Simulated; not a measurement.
# Ca3Hg: single points about a listed cell, part 2 of 2

Aim: see how energy, forces, stress and gap of Ca3Hg answer to moves of single atoms, further strains and shifts, distortions that keep the symmetry. Nothing is relaxed unless a step says so.

DFT PBEsol, scalar-relativistic, plane waves, PAW. The steps go on from the part before.

## Step 4: A distortion that keeps the symmetry

What differs from the listed cell: strain xx, yy, zz, yz, xz, xy = +1.4, +1.4, +1.4, +0.0, +0.0, +0.0 %.

The input, input.yaml:

```yaml
crystal:
  lattice:
    - [5.1704145474, 0.0, 0.0]
    - [0.0, 5.1704145474, 0.0]
    - [0.0, 0.0, 5.1704145474]
  atoms:
    - { symbol: Ca, position: [0.5, 0.0, 0.0] }
    - { symbol: Ca, position: [0.0, 0.0, 0.5] }
    - { symbol: Ca, position: [0.0, 0.5, 0.0] }
    - { symbol: Hg, position: [0.5, 0.5, 0.5] }
basis:
  ecutwfc: 420
kpoints:
  mp_grid: { grid: [8, 8, 8] }
hamiltonian:
  xc: pbesol
scf:
  occupations: { method: gaussian, width: 0.1 }
output:
  forces: true
  stress: true
  eigenvalues: true
  populations: true
  write_density: true
  write_potential: true
  elf: true
  volumetric_format: npy
```

Command:

```sh
> dft run input.yaml --threads 1 --pin off --max-ram 1331MiB --backend cpu --events-out ev --progress --plain --runs-dir out
```

What it wrote:

```text
Warning: RAYON_NUM_THREADS=1 ignored (pool sized by the plan → 1); use --threads N
[... 7 set-up lines as earlier in the session ...]
Crystal: 4 atoms, lattice volume = 138.222 Å³
Basis set: ecut = 420 eV, 2721 PW (Γ), exchange–correlation on 72×72×72 points (8 copies of the dense FFT grid, shifted against one another)
Bands: 30, of which v1, the nominal top of the filled ones, is band 25 counted from 1 (24 counted from 0)
[... 1 set-up line as earlier in the session ...]
Space group: Pm-3m (ITA 221), of the structure as read, at distance tolerance 5.2e-5 Å
k-points: 35 of 512
[... 10 set-up lines as earlier in the session ...]
SCF iter   1: F=—  HF=-19049.999438 eV  |F-HF|=—  |Δ(HF+E_count)|=         —  Δρ=3.61e-3  dr2=5.39e-2  ethr=1.77e-3  ⟨swp⟩=8.4  Hψ=4888  notcnv=0
preconditioner: auto → Kerker (q_TF=auto, 2.303 Å⁻¹)  [metal: Δε(μ)=0.061 eV  Ē_g=5.825 eV  σ=0.100 eV  W_gap=0.32  n_scr=26 (ndim 8)  ℏωp=13.4 eV  f_vac=0.000  D(μ)=5.59/eV (n_scr^D=32)]
SCF iter   2: F=—  HF=-19049.992035 eV  |F-HF|=—  |Δ(HF+E_count)|=   7.40e-3  Δρ=2.02e-3  dr2=1.90e-2  ethr=1.08e-4  ⟨swp⟩=1.5  Hψ=1357  notcnv=0
SCF iter   3: F=—  HF=-19049.987787 eV  |F-HF|=—  |Δ(HF+E_count)|=   4.25e-3  Δρ=4.22e-4  dr2=6.74e-4  ethr=3.80e-5  ⟨swp⟩=2.0  Hψ=1163  notcnv=0
SCF iter   4: F=—  HF=-19049.987698 eV  |F-HF|=—  |Δ(HF+E_count)|=   8.85e-5  Δρ=1.07e-4  dr2=2.35e-5  ethr=1.35e-6  ⟨swp⟩=2.0  Hψ=1162  notcnv=0
SCF iter   5: F=—  HF=-19049.987682 eV  |F-HF|=—  |Δ(HF+E_count)|=   1.67e-5  Δρ=4.14e-5  dr2=2.92e-6  ethr=4.70e-8  ⟨swp⟩=2.1  Hψ=1347  notcnv=0  defer=3
SCF iter   6: F=—  HF=-19049.987682 eV  |F-HF|=—  |Δ(HF+E_count)|=   1.84e-7  Δρ=1.20e-5  dr2=1.98e-7  ethr=5.84e-9  ⟨swp⟩=2.1  Hψ=1850  notcnv=0  defer=3
SCF iter   7: F=-19049.987682 eV  HF=-19049.987682 eV  |F-HF|=2.48e-9  |Δ(HF+E_count)|=   1.07e-8  Δρ=2.72e-6  dr2=1.20e-8  ethr=2.00e-10  ⟨swp⟩=11.1  Hψ=7045  notcnv=0
SCF 1 converged in 7 iterations: F = -19049.987682 eV  dr2 = 1.20e-8
SCF converged after 7 iterations
Free energy (F): -19049.987682 eV
Harris-Foulkes:  -19049.987682 eV  (|F-HF|=2.48e-9)
Internal energy: -19049.963434 eV  (E = F + TS)
E sigma→0 (E₀):  -19049.975558 eV
Entropy (-TS):   -0.024248 eV (-6.062 meV/atom)
Fermi energy:    7.087788 eV
--- Per-component energies (eV) ---
  E_band       = -999.178358
  E_kinetic    = 1429.848698
  E_local      = -5888.781574  (includes V_loc(G=0)·N_el)
  E_nonlocal   = 268.742384
  E_hartree    = 2297.732984
  E_xc         = -622.500884
  E_vxc        = -767.366189  (∫ρ·V_xc dr)
  E_paw        = -12309.932977  (= ΣΔE_a)
  E_vpaw       = -637.083470  (= ΣTr[D̂ρ^β])
  E_aug_tail   = 0.000859  (compensation charges beyond the density's cutoff)
  E_ewald      = -4225.757958
  E_core_change = 0.685034  (= ΣΔE_core)
  E_smearing   = -0.024248  (= −TS)
  E_closure    = -0.000000  (closes the sum)
  Σ components = -19049.987682   (vs F -19049.987682, Δ=0.00e0)
--- Forces (eV/Å), atoms counted from 1 ---
  atom   1  Ca     0.00000000    -0.00000000     0.00000000
  atom   2  Ca     0.00000000    -0.00000000    -0.00000000
  atom   3  Ca     0.00000000    -0.00000000     0.00000000
  atom   4  Hg     0.00000000    -0.00000000     0.00000000
  max |Σ_I F_I| component: 5.63e-29 eV/Å
--- Stress (GPa, compression-positive) ---
       -2.021866       0.000000       0.000000
       -0.000000      -2.021866       0.000000
       -0.000000       0.000000      -2.021866
  P = ⅓ Tr σ = -2.0219 GPa (-20.219 kbar)
--- Band table (eV; the first three rows and the last of 35) ---
  k-point 0: bands = ["-107.9129", "-56.2710", "-56.2710", "-56.2710", "-34.6211", "-34.5877", "-34.5877", "-15.7743", "-15.7743", "-15.7743", "-15.6656", "-15.6656", "-15.6656", "-15.5898", "-15.5898", "-15.5898", "0.3162", "0.3162", "0.3451", "0.3451", "0.3451", "1.3459", "5.4858", "7.6508", "7.6508", "7.9390", "7.9390", "7.9390", "8.1556", "8.1556"]
  k-point 1: bands = ["-107.9129", "-56.2710", "-56.2710", "-56.2710", "-34.6200", "-34.5888", "-34.5877", "-15.7703", "-15.7703", "-15.7681", "-15.6669", "-15.6669", "-15.6661", "-15.5973", "-15.5926", "-15.5926", "0.3193", "0.3258", "0.3459", "0.3461", "0.3461", "1.4294", "5.4263", "7.0466", "7.7401", "7.7908", "7.7908", "8.1812", "8.2929", "8.2929"]
  k-point 2: bands = ["-107.9129", "-56.2710", "-56.2710", "-56.2710", "-34.6169", "-34.5919", "-34.5876", "-15.7595", "-15.7595", "-15.7503", "-15.6709", "-15.6709", "-15.6672", "-15.6183", "-15.5996", "-15.5996", "0.3269", "0.3478", "0.3479", "0.3486", "0.3486", "1.6657", "5.0627", "6.7005", "7.5957", "7.5957", "7.9937", "8.2484", "8.4724", "8.4724"]
  k-point 34: bands = ["-107.9129", "-56.2710", "-56.2710", "-56.2710", "-34.5986", "-34.5986", "-34.5986", "-15.8305", "-15.7628", "-15.7628", "-15.7628", "-15.6044", "-15.6044", "-15.6044", "-15.5899", "-15.5899", "0.3048", "0.3048", "0.3048", "0.4199", "0.4199", "2.7592", "6.6449", "6.6449", "6.6449", "6.7435", "6.7435", "6.7435", "7.1966", "9.4505"]
--- Löwdin populations: 4 sites ---
  site symbol       q [e]
     0     Ca      9.3236
     1     Ca      9.3236
     2     Ca      9.3236
     3     Hg     19.7301
  spilling = 0.045981 (of n_electrons = 50.000000)
```

Wall time 11 s (1 thread of an Arm CPU, shared host); peak memory 0.4 GiB.

By site:

| atom | Löwdin electrons |
| --- | --- |
| Ca1 | 9.32 |
| Ca2 | 9.32 |
| Ca3 | 9.32 |
| Hg4 | 19.73 |

The Löwdin counts miss 2.30 of the 50 electrons, which the atomic orbitals do not span, so they are no charges.

Density in a lattice plane of the grid's cell (edges 5.17 and 5.17 Å, at 0.500 of the third edge), which holds Ca and Hg.

Ten even steps from ' ' (0.05 e/Å³) to '@' (17.48 e/Å³):
```
----::..                                  ..::--
::....                                      ....
                                                
                                                
                                                
                                                
                      ......                    
                  ..::--==--::..                
                  ::==**##**==::                
                ..::++%%@@%%++::..              
                  ::==**##**==::                
                  ..::--==--::..                
                      ......                    
                                                
                                                
                                                
                                                
::....                                      ....
----::..                                  ..::--
----::..                                  ..::--
```
Columns run along the first of these edges and rows up along the second, over one cell in 24 and 20 even steps from the bottom left corner. Atoms in the plane (fractional): Ca at (0.00, 0.00), Hg at (0.50, 0.50).

ELF in the same plane.

Ten even steps from '0' (0.06) to '9' (0.86):
```
999962001334443310026999
999840002333333320004899
987410013333333331001478
331000123333333332100013
000001233333333333210000
000123333333333333332100
222333333344444333333322
333333333455555433333333
443333334556765543333334
443333334568986543333334
443333334556765543333334
333333333455555433333333
222333333344444333333322
000123333333333333332100
000001233333333333210000
331000123333333332100013
987410013333333331001478
999840002333333320004899
999962001334443310026999
899972001344444310027999
```
Columns run along the first of these edges and rows up along the second, over one cell in 24 and 20 even steps from the bottom left corner. Atoms in the plane (fractional): Ca at (0.00, 0.00), Hg at (0.50, 0.50).

Both are smooth fields of the valence electrons: close to the nuclei they are not physical.

Maxima of ELF outside the ion cores: 0.89 between the atoms, 2.6 Å from Ca.

## Step 5: Variant: mp_grid.grid [3, 3, 3], eigensolver.kind davidson, scf.algorithm density_mixing

input.yaml: that of step 4 with these lines changed.

```diff
@@ -13,3 +13,3 @@
 kpoints:
-  mp_grid: { grid: [8, 8, 8] }
+  mp_grid: { grid: [3, 3, 3] }
 hamiltonian:
@@ -18,10 +18,7 @@
   occupations: { method: gaussian, width: 0.1 }
+  eigensolver: { kind: davidson }
+  algorithm: density_mixing
 output:
   forces: true
+  eigenvalues: true
   stress: true
-  eigenvalues: true
-  populations: true
-  write_density: true
-  write_potential: true
-  elf: true
-  volumetric_format: npy
```

Command:

```sh
> dft run input.yaml --threads 1 --pin off --max-ram 1331MiB --backend cpu --events-out ev --progress --plain --runs-dir out
```

What it wrote:

```text
Warning: RAYON_NUM_THREADS=1 ignored (pool sized by the plan → 1); use --threads N
[... 7 set-up lines as earlier in the session ...]
Crystal: 4 atoms, lattice volume = 138.222 Å³
Basis set: ecut = 420 eV, 2721 PW (Γ), exchange–correlation on 72×72×72 points (8 copies of the dense FFT grid, shifted against one another)
Bands: 30, of which v1, the nominal top of the filled ones, is band 25 counted from 1 (24 counted from 0)
[... 2 set-up lines as earlier in the session ...]
k-points: 4 of 27
[... 10 set-up lines as earlier in the session ...]
SCF iter   1: F=—  HF=-19050.120460 eV  |F-HF|=—  |Δ(HF+E_count)|=         —  Δρ=3.23e-3  dr2=2.41e-2  ethr=1.77e-3  ⟨swp⟩=15.8  Hψ=623  notcnv=0
preconditioner: auto → Resta (q_TF=auto, 2.303 Å⁻¹)  ε∞=6.3  [insulator: Δε(μ)=0.333 eV  Ē_g=5.831 eV  σ=0.100 eV  W_gap=0.98  n_scr=26 (ndim 8)  ℏωp=13.4 eV  f_vac=0.000  D(μ)=0.63/eV (n_scr^D=0)  ε∞_Penn≈6.3]
SCF iter   2: F=—  HF=-19050.116477 eV  |F-HF|=—  |Δ(HF+E_count)|=   3.98e-3  Δρ=1.80e-3  dr2=8.82e-3  ethr=4.83e-5  ⟨swp⟩=8.0  Hψ=323  notcnv=0
iter 3 solved again at ethr=3.73e-7 eV; its pass at ethr=1.76e-5 eV (dr2=1.87e-4 eV) is discarded
SCF iter   3: F=—  HF=-19050.113869 eV  |F-HF|=—  |Δ(HF+E_count)|=   2.61e-3  Δρ=3.59e-4  dr2=1.92e-4  ethr=3.73e-7  ⟨swp⟩=5.5  Hψ=548  notcnv=0
SCF iter   4: F=—  HF=-19050.113841 eV  |F-HF|=—  |Δ(HF+E_count)|=   2.74e-5  Δρ=1.24e-4  dr2=2.31e-5  ethr=3.73e-7  ⟨swp⟩=3.0  Hψ=249  notcnv=0
SCF iter   5: F=—  HF=-19050.113825 eV  |F-HF|=—  |Δ(HF+E_count)|=   1.67e-5  Δρ=3.58e-5  dr2=2.43e-6  ethr=4.61e-8  ⟨swp⟩=3.5  Hψ=271  notcnv=0
SCF iter   6: F=—  HF=-19050.113825 eV  |F-HF|=—  |Δ(HF+E_count)|=   5.69e-8  Δρ=1.42e-5  dr2=2.42e-7  ethr=4.87e-9  ⟨swp⟩=4.2  Hψ=280  notcnv=0
SCF iter   7: F=-19050.113825 eV  HF=-19050.113825 eV  |F-HF|=3.98e-9  |Δ(HF+E_count)|=   8.83e-8  Δρ=2.22e-6  dr2=7.96e-9  ethr=4.84e-10  ⟨swp⟩=4.2  Hψ=304  notcnv=0
SCF 1 converged in 7 iterations: F = -19050.113825 eV  dr2 = 7.96e-9
  Residual-converged pass: ⟨swp⟩=4.2  Hψ=268  notcnv=0  max |occ|·‖R‖ = 6.6e-6 eV (tolerance 6.7e-6 eV)  dr2=8.99e-9  dr2_onsite=1.19e-9  max |Δocc| = 2.8e-9
SCF converged after 7 iterations
Free energy (F): -19050.113825 eV
Harris-Foulkes:  -19050.113825 eV  (|F-HF|=3.98e-9)
Internal energy: -19050.106011 eV  (E = F + TS)
E sigma→0 (E₀):  -19050.109918 eV
Entropy (-TS):   -0.007813 eV (-1.953 meV/atom)
Fermi energy:    7.302234 eV
--- Per-component energies (eV) ---
  E_band       = -1000.582303
  E_kinetic    = 1429.787540
  E_local      = -5887.467779  (includes V_loc(G=0)·N_el)
  E_nonlocal   = 268.657280
  E_hartree    = 2296.466417
  E_xc         = -622.538105
  E_vxc        = -767.410701  (∫ρ·V_xc dr)
  E_paw        = -12309.939299  (= ΣΔE_a)
  E_vpaw       = -637.087655  (= ΣTr[D̂ρ^β])
  E_aug_tail   = 0.000859  (compensation charges beyond the density's cutoff)
  E_ewald      = -4225.757958
  E_core_change = 0.685034  (= ΣΔE_core)
  E_smearing   = -0.007813  (= −TS)
  E_closure    = 0.000000  (closes the sum)
  Σ components = -19050.113825   (vs F -19050.113825, Δ=0.00e0)
--- Forces (eV/Å), atoms counted from 1 ---
  atom   1  Ca     0.00000000    -0.00000000    -0.00000000
  atom   2  Ca     0.00000000    -0.00000000    -0.00000000
  atom   3  Ca     0.00000000    -0.00000000     0.00000000
  atom   4  Hg     0.00000000     0.00000000     0.00000000
  max |Σ_I F_I| component: 6.52e-29 eV/Å
--- Stress (GPa, compression-positive) ---
       -2.335675       0.000000       0.000000
        0.000000      -2.335675       0.000000
       -0.000000       0.000000      -2.335675
  P = ⅓ Tr σ = -2.3357 GPa (-23.357 kbar)
--- Band table (eV) ---
  k-point 0: bands = ["-108.0250", "-56.3826", "-56.3826", "-56.3826", "-34.5911", "-34.5577", "-34.5577", "-15.7436", "-15.7436", "-15.7436", "-15.6562", "-15.6562", "-15.6562", "-15.5410", "-15.5410", "-15.5410", "0.2087", "0.2087", "0.2368", "0.2368", "0.2368", "1.2911", "5.6141", "7.6219", "7.6219", "7.9154", "7.9154", "7.9154", "8.1976", "8.1976"]
  k-point 1: bands = ["-108.0250", "-56.3826", "-56.3826", "-56.3826", "-34.5840", "-34.5648", "-34.5577", "-15.7204", "-15.7204", "-15.7096", "-15.6654", "-15.6654", "-15.6585", "-15.5817", "-15.5555", "-15.5555", "0.2244", "0.2406", "0.2421", "0.2421", "0.2550", "1.8127", "4.6977", "6.8189", "7.4735", "7.4735", "8.1971", "8.3503", "8.6254", "8.6254"]
  k-point 2: bands = ["-108.0250", "-56.3826", "-56.3826", "-56.3826", "-34.5782", "-34.5660", "-34.5622", "-15.7409", "-15.6966", "-15.6937", "-15.6834", "-15.6679", "-15.6343", "-15.6150", "-15.5771", "-15.5302", "0.2176", "0.2431", "0.2444", "0.2477", "0.2908", "2.2149", "5.0536", "5.6383", "6.9436", "7.4493", "8.1560", "8.2734", "8.7351", "8.8229"]
  k-point 3: bands = ["-108.0250", "-56.3826", "-56.3826", "-56.3826", "-34.5743", "-34.5659", "-34.5659", "-15.7527", "-15.7320", "-15.7320", "-15.7046", "-15.6209", "-15.6209", "-15.6104", "-15.5345", "-15.5345", "0.2173", "0.2173", "0.2177", "0.2920", "0.2920", "2.4704", "5.3759", "6.2477", "6.2477", "7.1782", "7.7086", "7.7086", "8.2181", "9.2094"]
```

Wall time 2.1 s (1 thread of an Arm CPU, shared host); peak memory 0.31 GiB.

| run | ending | energy change | pressure (GPa) | gap (eV) | force (eV/Å) | cycles | time |
| --- | --- | --- | --- | --- | --- | --- | --- |
| step 4 | converged | 0 | -2.0 | 0.00 | 0.00 | 7 | 11 s |
| variant | converged | -31.5 meV/atom | -2.3 | 0.00 | 0.00 | 7 | 2.1 s |

Changing the k-point mesh and solver moves the energy by -31.5 meV/atom, and the pressure goes from -2.0 to -2.3 GPa. The energy is not variational in the mesh, so the sign tells nothing. Of the settings changed, the mesh is the one that moves energies this far. These settings are too coarse to quote as the system's properties.

## Step 6: A single atom displaced

Against the listed cell: atom 1 (Ca) moved by 0.05 Å.

The input, input.yaml:

```yaml
crystal:
  lattice:
    - [5.100185, 0.0, 0.0]
    - [0.0, 5.100185, 0.0]
    - [0.0, 0.0, 5.100185]
  atoms:
    - { symbol: Ca, position: [0.5065056464, -0.0055821505, 0.0020901203] }
    - { symbol: Ca, position: [0.0, 0.0, 0.5] }
    - { symbol: Ca, position: [0.0, 0.5, 0.0] }
    - { symbol: Hg, position: [0.5, 0.5, 0.5] }
basis:
  ecutwfc: 420
kpoints:
  mp_grid: { grid: [8, 8, 8] }
hamiltonian:
  xc: pbesol
scf:
  occupations: { method: gaussian, width: 0.1 }
output:
  forces: true
  stress: true
  eigenvalues: true
```

Command:

```sh
> dft run input.yaml --threads 1 --pin off --max-ram 1331MiB --backend cpu --events-out ev --progress --plain --runs-dir out
```

What it wrote:

```text
Warning: RAYON_NUM_THREADS=1 ignored (pool sized by the plan → 1); use --threads N
[... 7 set-up lines as earlier in the session ...]
Crystal: 4 atoms, lattice volume = 132.665 Å³
Basis set: ecut = 420 eV, 2553 PW (Γ), exchange–correlation on 72×72×72 points (8 copies of the dense FFT grid, shifted against one another)
Bands: 30, of which v1, the nominal top of the filled ones, is band 25 counted from 1 (24 counted from 0)
Symmetry: 1 space group operations
Space group: P1 (ITA 1), of the structure as read, at distance tolerance 5.1e-5 Å
k-points: 260 of 512 (time reversal used)
[... 10 set-up lines as earlier in the session ...]
SCF iter   1: F=—  HF=-19050.052593 eV  |F-HF|=—  |Δ(HF+E_count)|=         —  Δρ=3.59e-3  dr2=4.65e-2  ethr=1.77e-3  ⟨swp⟩=8.1  Hψ=36016  notcnv=0
preconditioner: auto → Kerker (q_TF=auto, 2.319 Å⁻¹)  [metal: Δε(μ)=0.046 eV  Ē_g=5.883 eV  σ=0.100 eV  W_gap=0.25  n_scr=26 (ndim 8)  ℏωp=13.7 eV  f_vac=0.000  D(μ)=5.97/eV (n_scr^D=56)]
SCF iter   2: F=—  HF=-19050.046207 eV  |F-HF|=—  |Δ(HF+E_count)|=   6.39e-3  Δρ=1.99e-3  dr2=1.59e-2  ethr=9.30e-5  ⟨swp⟩=1.4  Hψ=10114  notcnv=0  defer=1
SCF iter   3: F=—  HF=-19050.042670 eV  |F-HF|=—  |Δ(HF+E_count)|=   3.54e-3  Δρ=4.20e-4  dr2=5.68e-4  ethr=3.18e-5  ⟨swp⟩=2.0  Hψ=8648  notcnv=0  defer=1
SCF iter   4: F=—  HF=-19050.042611 eV  |F-HF|=—  |Δ(HF+E_count)|=   5.96e-5  Δρ=1.04e-4  dr2=2.09e-5  ethr=1.14e-6  ⟨swp⟩=2.0  Hψ=8739  notcnv=0  defer=1
SCF iter   5: F=—  HF=-19050.042632 eV  |F-HF|=—  |Δ(HF+E_count)|=   2.08e-5  Δρ=4.07e-5  dr2=2.64e-6  ethr=4.18e-8  ⟨swp⟩=2.0  Hψ=10033  notcnv=0  defer=13
SCF iter   6: F=—  HF=-19050.042631 eV  |F-HF|=—  |Δ(HF+E_count)|=   1.83e-7  Δρ=1.15e-5  dr2=1.77e-7  ethr=5.28e-9  ⟨swp⟩=2.1  Hψ=13773  notcnv=0  defer=13
SCF iter   7: F=-19050.042631 eV  HF=-19050.042631 eV  |F-HF|=1.70e-9  |Δ(HF+E_count)|=   1.51e-8  Δρ=2.56e-6  dr2=9.51e-9  ethr=2.00e-10  ⟨swp⟩=6.9  Hψ=31912  notcnv=0
SCF 1 converged in 7 iterations: F = -19050.042631 eV  dr2 = 9.51e-9
SCF converged after 7 iterations
Free energy (F): -19050.042631 eV
Harris-Foulkes:  -19050.042631 eV  (|F-HF|=1.70e-9)
Internal energy: -19050.016244 eV  (E = F + TS)
E sigma→0 (E₀):  -19050.029438 eV
Entropy (-TS):   -0.026387 eV (-6.597 meV/atom)
Fermi energy:    7.470097 eV
--- Per-component energies (eV) ---
  E_band       = -978.610493
  E_kinetic    = 1431.436606
  E_local      = -5794.396070  (includes V_loc(G=0)·N_el)
  E_nonlocal   = 268.712681
  E_hartree    = 2260.504947
  E_xc         = -623.311890
  E_vxc        = -768.460867  (∫ρ·V_xc dr)
  E_paw        = -12309.855860  (= ΣΔE_a)
  E_vpaw       = -636.908544  (= ΣTr[D̂ρ^β])
  E_aug_tail   = 0.000858  (compensation charges beyond the density's cutoff)
  E_ewald      = -4283.792552
  E_core_change = 0.685034  (= ΣΔE_core)
  E_smearing   = -0.026387  (= −TS)
  E_closure    = 0.000000  (closes the sum)
  Σ components = -19050.042631   (vs F -19050.042631, Δ=0.00e0)
--- Forces (eV/Å), atoms counted from 1 ---
  atom   1  Ca    -0.14837490     0.04628853    -0.01733450
  atom   2  Ca     0.06616239     0.00722595     0.02127841
  atom   3  Ca     0.06622917    -0.05684403    -0.00271110
  atom   4  Hg     0.01598698     0.00332988    -0.00123284
  max |Σ_I F_I| component: 3.64e-6 eV/Å
--- Stress (GPa, compression-positive) ---
       -1.302021      -0.005054       0.001891
       -0.005054      -1.301136       0.000542
        0.001891       0.000542      -1.302432
  P = ⅓ Tr σ = -1.3019 GPa (-13.019 kbar)
--- Band table (eV; the first three rows and the last of 260) ---
  k-point 0: bands = ["-107.5790", "-55.9348", "-55.9347", "-55.9347", "-34.1334", "-34.0932", "-34.0931", "-15.3059", "-15.3055", "-15.3050", "-15.1780", "-15.1777", "-15.1776", "-15.0938", "-15.0937", "-15.0935", "0.6424", "0.6426", "0.6759", "0.6760", "0.6761", "1.6105", "5.8498", "8.0524", "8.0540", "8.3777", "8.3781", "8.3804", "8.5488", "8.5491"]
  k-point 1: bands = ["-107.5790", "-55.9348", "-55.9347", "-55.9347", "-34.1320", "-34.0946", "-34.0931", "-15.3013", "-15.3005", "-15.2983", "-15.1801", "-15.1792", "-15.1775", "-15.1025", "-15.0970", "-15.0967", "0.6462", "0.6532", "0.6768", "0.6774", "0.6775", "1.6976", "5.7981", "7.4395", "8.1456", "8.2007", "8.2015", "8.5741", "8.7119", "8.7135"]
  k-point 2: bands = ["-107.5790", "-55.9348", "-55.9347", "-55.9347", "-34.1283", "-34.0983", "-34.0931", "-15.2890", "-15.2881", "-15.2780", "-15.1851", "-15.1839", "-15.1786", "-15.1269", "-15.1050", "-15.1047", "0.6550", "0.6779", "0.6790", "0.6808", "0.6810", "1.9449", "5.4423", "7.0632", "7.9853", "7.9860", "8.4068", "8.6412", "8.9091", "8.9102"]
  k-point 259: bands = ["-107.5790", "-55.9348", "-55.9347", "-55.9347", "-34.1064", "-34.1064", "-34.1062", "-15.3734", "-15.2908", "-15.2906", "-15.2904", "-15.1075", "-15.1074", "-15.1073", "-15.0958", "-15.0955", "0.6318", "0.6319", "0.6320", "0.7592", "0.7594", "3.0662", "7.0296", "7.0319", "7.0321", "7.1571", "7.1578", "7.1589", "7.6603", "9.8917"]
```

It took 88 s on 1 thread of an Arm CPU, shared host.

The SCF converged, but the job hit its time limit in the analysis after it, so its record is incomplete and it isn't used below.

## Step 7: All points side by side

What follows sums up all 2 parts.

```
step                                  case  energy (meV/atom)  pressure (GPa)  largest force (eV/Å)  gap on the mesh (eV)
   2            a change within a subgroup               +0.0            -1.5                  0.52                  0.00
   3       a change within the space group               -4.6            -2.8                  0.00                  0.00
   4  a distortion that keeps the symmetry              -35.9            -2.0                  0.00                  0.00
   6               a single atom displaced            timeout
```

Energies are counted from step 2, with the smearing taken to zero. A gap of 0.00 means none on the mesh at this level.

In words: Among the distorted cells of the listed formula and level the largest force, 0.52 eV/Å, comes in step 2, shared by 2 atoms. The distorted cells of the listed formula and level show no gap on the mesh. Spin-orbit coupling is left out for Hg.
